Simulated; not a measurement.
# MoS2: a line through a two-coordinate scan, part 2 of 2

One line of a two-coordinate grid on MoS2 (R3m, No. 160; 3 atoms in the cell): lattice constant a (and b) is varied, at lattice constant c = 15.13 Å.

DFT LDA+D3(BJ), scalar-relativistic, plane waves, PAW. The steps go on from the part before.

**9. Point (3.187 Å, 15.13 Å)**

input.yaml reads:

```yaml
crystal:
  lattice:
    - [1.59335, 0.9199210514, 5.0445666667]
    - [-1.59335, 0.9199210514, 5.0445666667]
    - [0.0, -1.8398421028, 5.0445666667]
  atoms:
    - { symbol: Mo, position: [6.75998e-05, 6.75998e-05, 6.75998e-05] }
    - { symbol: S, position: [0.7581661549, 0.7581661549, 0.7581661549] }
    - { symbol: S, position: [0.5750662452, 0.5750662452, 0.5750662452] }
basis:
  ecutwfc: 420
kpoints:
  mp_grid: { grid: [12, 12, 12] }
hamiltonian:
  xc: lda
  pseudopotentials: { kind: paw, paw: { folder: soft_1 } }
  dispersion: d3bj
scf:
  occupations: { method: gaussian, width: 0.03 }
output:
  forces: true
  stress: true
  eigenvalues: true
  write_density: true
  write_potential: true
  elf: true
  volumetric_format: npy
```

Started as:

```console
dft run input.yaml --threads 1 --pin off --max-ram 2048MiB --backend cpu --events-out ev --progress --plain --runs-dir out
```

The log of the run:

```text
Warning: <dir> the record states the generating functional pbe (its physics header spells it `PBE`), which answers neither for hamiltonian.xc's functional nor for the lda family's — results may be inconsistent (PPs are generated against a specific XC)
Warning: <dir> the record states the generating functional pbe (its physics header spells it `PBE`), which answers neither for hamiltonian.xc's functional nor for the lda family's — results may be inconsistent (PPs are generated against a specific XC)
Warning: the engine holds no damping parameters fitted to this dispersion correction and functional, so the run takes those fitted to pbe (hamiltonian.dispersion, under Limitations)
Warning: RAYON_NUM_THREADS=1 ignored (pool sized by the plan → 1); use --threads N
basis.fft_grid_basis auto: the FFT boxes are laid along the combinations [[1, -1, 0], [0, 1, 0], [0, -1, 1]] of the cell's own vectors, 3.187, 5.370 and 3.187 Å long. The dense box has 24×36×24 points. Along the cell's own vectors, as sized, it would have 36×36×36, 2.25 times as many. Of the 6 symmetry operations that the crystal satisfies within crystal.symmetry.tolerance (time reversal apart; of a slab, those that keep its plane) the dense box along the cell's own vectors carries 6, and the one as laid loses 4 of those. basis.fft_grid_basis: typed keeps the cell's own vectors: state it where this run's energies or levels are differenced outside the engine with another run's, or held beside a run that keeps those vectors. Those combinations have planes normal to reciprocal vector 3, as the cell's own vectors have. Each planar average written beside output.write_density, output.write_potential has a row for each plane of the box: 24. The volumetric files lie along those combinations, not along the cell's own vectors: a cube or XSF file states them, and fields.json those of NumPy files.
Engine: dft, aarch64-unknown-linux-gnu
Pseudopotentials: kind: paw
Pseudopotential: Mo, paw, valence charge 14, recommended cutoff 420 eV (normal), <dir>
Pseudopotential: S, paw, valence charge 6, recommended cutoff 420 eV (normal), <dir>
Functional definition: SPW92
  exchange = slater_x
  correlation = pw_c
Crystal: 3 atoms, lattice volume = 44.365 Å³
Basis set: ecut = 420 eV, 857 PW (Γ), FFT grids on a1−a2, a2, −a2+a3
Bands: 17, of which v1, the nominal top of the filled ones, is band 13 counted from 1 (12 counted from 0)
Symmetry: 6 space group operations
Space group: R3m (ITA 160), of the structure as read, at distance tolerance 3.5e-5 Å
k-points: 189 of 1728 (time reversal used)
Non-local potential: Mo, projectors of the file, l = 0: 3, l = 1: 2, l = 2: 2, l = 3: 1
Non-local potential: S, projectors of the file, l = 0: 2, l = 1: 2, l = 2: 1
PAW form: soft (Blöchl's): semilocal exchange-correlation on the pseudo side does not see the compensation charge
PAW frozen core: Mo, regenerated for the run's functional, and the local potential with it (the file was generated under x = pbe(κ = 0.804, μ = 0.2195149727645171), c = pbe(β = 0.06672455060314922))
PAW frozen core: S, regenerated for the run's functional, and the local potential with it (the file was generated under x = pbe(κ = 0.804, μ = 0.2195149727645171), c = pbe(β = 0.06672455060314922))
PAW one-centre angular grid: Mo, 590 points (default); XC on 64 Gauss nodes
PAW one-centre angular grid: S, 110 points (default); XC on 64 Gauss nodes
Initial density: superposition of atomic densities (chi_scale 0.1, normalization cell, long waves kept (reshape's long-wave potential 0.01 eV rms))
Initial wavefunctions: pseudopotential atomic-orbital guess
Functional: x = slater, c = lda
SCF iter   1: F=—  HF=-6586.505437 eV  |F-HF|=—  |Δ(HF+E_count)|=         —  Δρ=6.62e-2  dr2=2.16e0  ethr=3.10e-3  ⟨swp⟩=6.3  Hψ=19696  notcnv=0
preconditioner: auto → none  [insulator: Δε(μ)=0.032 eV  Ē_g=9.264 eV  σ=0.030 eV  W_gap=0.55  n_scr=16 (ndim 8)  ℏωp=23.7 eV  f_vac=0.000  D(μ)=0.97/eV (n_scr^D=2)  ε∞_Penn≈7.5]
SCF iter   2: F=—  HF=-6585.878923 eV  |F-HF|=—  |Δ(HF+E_count)|=   6.27e-1  Δρ=2.73e-2  dr2=4.40e-1  ethr=3.10e-3  ⟨swp⟩=3.9  Hψ=8877  notcnv=0  defer=6
SCF iter   3: F=—  HF=-6585.800876 eV  |F-HF|=—  |Δ(HF+E_count)|=   7.80e-2  Δρ=1.28e-2  dr2=5.62e-2  ethr=1.69e-3  ⟨swp⟩=2.5  Hψ=4799  notcnv=0  defer=6
SCF iter   4: F=—  HF=-6585.787707 eV  |F-HF|=—  |Δ(HF+E_count)|=   1.32e-2  Δρ=1.39e-3  dr2=3.34e-4  ethr=2.16e-4  ⟨swp⟩=2.5  Hψ=5544  notcnv=0  defer=6
SCF iter   5: F=—  HF=-6585.787668 eV  |F-HF|=—  |Δ(HF+E_count)|=   3.94e-5  Δρ=2.41e-4  dr2=2.77e-5  ethr=1.28e-6  ⟨swp⟩=2.3  Hψ=6035  notcnv=0  defer=6
SCF iter   6: F=—  HF=-6585.787663 eV  |F-HF|=—  |Δ(HF+E_count)|=   4.18e-6  Δρ=7.94e-5  dr2=9.02e-7  ethr=1.07e-7  ⟨swp⟩=2.3  Hψ=4490  notcnv=0  defer=6
SCF iter   7: F=-6585.787664 eV  HF=-6585.787664 eV  |F-HF|=6.98e-8  |Δ(HF+E_count)|=   8.49e-8  Δρ=1.11e-5  dr2=8.25e-8  ethr=3.85e-10  ⟨swp⟩=13.4  Hψ=27322  notcnv=0
SCF 1 converged in 7 iterations: F = -6585.787664 eV  dr2 = 8.25e-8
SCF converged after 7 iterations
Free energy (F): -6585.787664 eV
Harris-Foulkes:  -6585.787664 eV  (|F-HF|=6.98e-8)
Internal energy: -6585.787316 eV  (E = F + TS)
E sigma→0 (E₀):  -6585.787490 eV
Entropy (-TS):   -0.000347 eV (-0.116 meV/atom)
Fermi energy:    14.698553 eV
--- Per-component energies (eV) ---
  E_band       = -81.600822
  E_kinetic    = 648.338722
  E_local      = -1484.115058  (includes V_loc(G=0)·N_el)
  E_nonlocal   = 225.785956
  E_hartree    = 552.587152
  E_xc         = -356.844418
  E_vxc        = -392.038024  (∫ρ·V_xc dr)
  E_paw        = -4254.569357  (= ΣΔE_a)
  E_vpaw       = -184.746594  (= ΣTr[D̂ρ^β])
  E_aug_tail   = 0.000047  (compensation charges beyond the density's cutoff)
  E_ewald      = -1916.196394
  E_disp       = -1.553176  (pairwise vdW)
  E_core_change = 0.779211  (= ΣΔE_core)
  E_smearing   = -0.000347  (= −TS)
  E_closure    = 0.000000  (closes the sum)
  Σ components = -6585.787664   (vs F -6585.787664, Δ=0.00e0)
--- Forces (eV/Å), atoms counted from 1 ---
  atom   1  Mo     0.00000000     0.00000000     0.04743534
  atom   2  S      0.00000000     0.00000000     2.56403663
  atom   3  S      0.00000000     0.00000000    -2.61143561
  max |Σ_I F_I| component: 3.64e-5 eV/Å
--- Stress (GPa, compression-positive) ---
        4.455097       0.000000      -0.000000
        0.000000       4.455097       0.000000
       -0.000000       0.000000      35.523628
  P = ⅓ Tr σ = 14.8113 GPa (148.113 kbar)
--- Band table (eV; the first three rows and the last of 189) ---
  k-point 0: bands = ["-47.2247", "-21.4675", "-21.3383", "-21.3383", "-2.0409", "1.4692", "5.7491", "9.6063", "9.6063", "10.9248", "10.9248", "13.6981", "15.1999", "15.7440", "15.7440", "17.1968", "17.1968"]
  k-point 1: bands = ["-47.2219", "-21.4615", "-21.3684", "-21.3449", "-1.9243", "1.4495", "5.8717", "9.4214", "9.7319", "10.7468", "10.7744", "13.6211", "14.6563", "15.9480", "16.1698", "16.8600", "17.0899"]
  k-point 2: bands = ["-47.2143", "-21.4497", "-21.4451", "-21.3629", "-1.5923", "1.4000", "6.1753", "9.0091", "10.0836", "10.3380", "10.3679", "13.3310", "13.8867", "16.2103", "16.3524", "16.8279", "16.8750"]
  k-point 188: bands = ["-47.2247", "-21.4696", "-21.3384", "-21.3384", "-1.0442", "-0.4123", "8.5378", "9.5043", "9.5043", "10.5707", "11.1201", "11.1201", "15.3442", "16.1407", "16.1407", "16.5329", "16.5329"]
```

It took 35 s on 1 thread of Arm Neoverse N1, shared host; peak memory 0.4 GiB.

Axes a, b and c in the maps are those of this run's conventional cell (a, b, c = 3.187, 3.187, 15.134 Å).

Density in a lattice plane of the grid's cell (edges 3.19 and 15.13 Å, at 0.000 of the third edge), which holds Mo and S.

Ten even steps from '0' (0.04 e/Å³) to '9' (7.08 e/Å³):
```
310001
000000
000000
110001
010001
100000
000000
110001
110001
000000
000000
000100
000100
000100
000100
000000
000000
000000
310001
960006
```
Columns run along the first of these edges and rows up along the second, over one cell in 6 and 20 even steps from the bottom left corner. Atoms in the plane (fractional): Mo at (0.00, 0.00), S at (1.00, 0.76), S at (0.00, 0.58).

ELF in the same plane.

Ten even steps from '0' (0.02) to '9' (0.88):
```
634743
137873
212521
994049
067176
762126
432323
186168
486068
951115
016861
026862
322322
222322
027972
004640
002320
237873
634743
382328
```
Columns run along the first of these edges and rows up along the second, over one cell in 6 and 20 even steps from the bottom left corner. Atoms in the plane (fractional): Mo at (0.00, 0.00), S at (1.00, 0.76), S at (0.00, 0.58).

Both are smooth fields of the valence electrons: close to the nuclei they are not physical.

Maxima of ELF outside the ion cores: 0.93 in the shell around S, 0.8 Å from S; 0.93 beside S, off the lines to its neighbours, 0.7 Å from S; 0.86 on the S–Mo line, 0.8 Å from S.

On the map this point reads 178 meV/atom.

**10. The line in numbers**

What follows sums up all 2 parts.

```
lattice constant a (and b) (Å)  step  energy (meV/atom)  slope (meV/atom per Å)  pressure (GPa)  largest force on an atom (eV/Å)
                         3.001     3                402                   −2294            50.6                             4.76
                         3.047     4                309                   −1705            39.8                             4.13
                         3.094     5                243                   −1171            30.4                             3.58
                         3.140     8                200                    −689            22.1                             3.08
                         3.187     9                178                    −258            14.8                             2.61
```

Energies count from the relaxed crystal. Slopes come from the forces (and the stress, where the cell changes), not from differences of energies.

| run | outcome |
| --- | --- |
| step 6, run with spin_polarized true, initial_magnetization 15 (against step 5) | converged, 12 SCF cycles |

In words: The energy is lowest at the end of the line, 3.187 Å, so the minimum along this coordinate may lie outside the range. The highest point computed, at 3.001 Å, lies 224 meV/atom above the lowest. This is one cut through a surface in two coordinates; the map's lowest point lies off it. A rigid map gives upper bounds: relaxing the other coordinates can only lower a point. The gap on the mesh closes on part of the grid.

These are semilocal Kohn-Sham gaps, which aren't the measured quantity. Such gaps usually fall short of the measured ones.
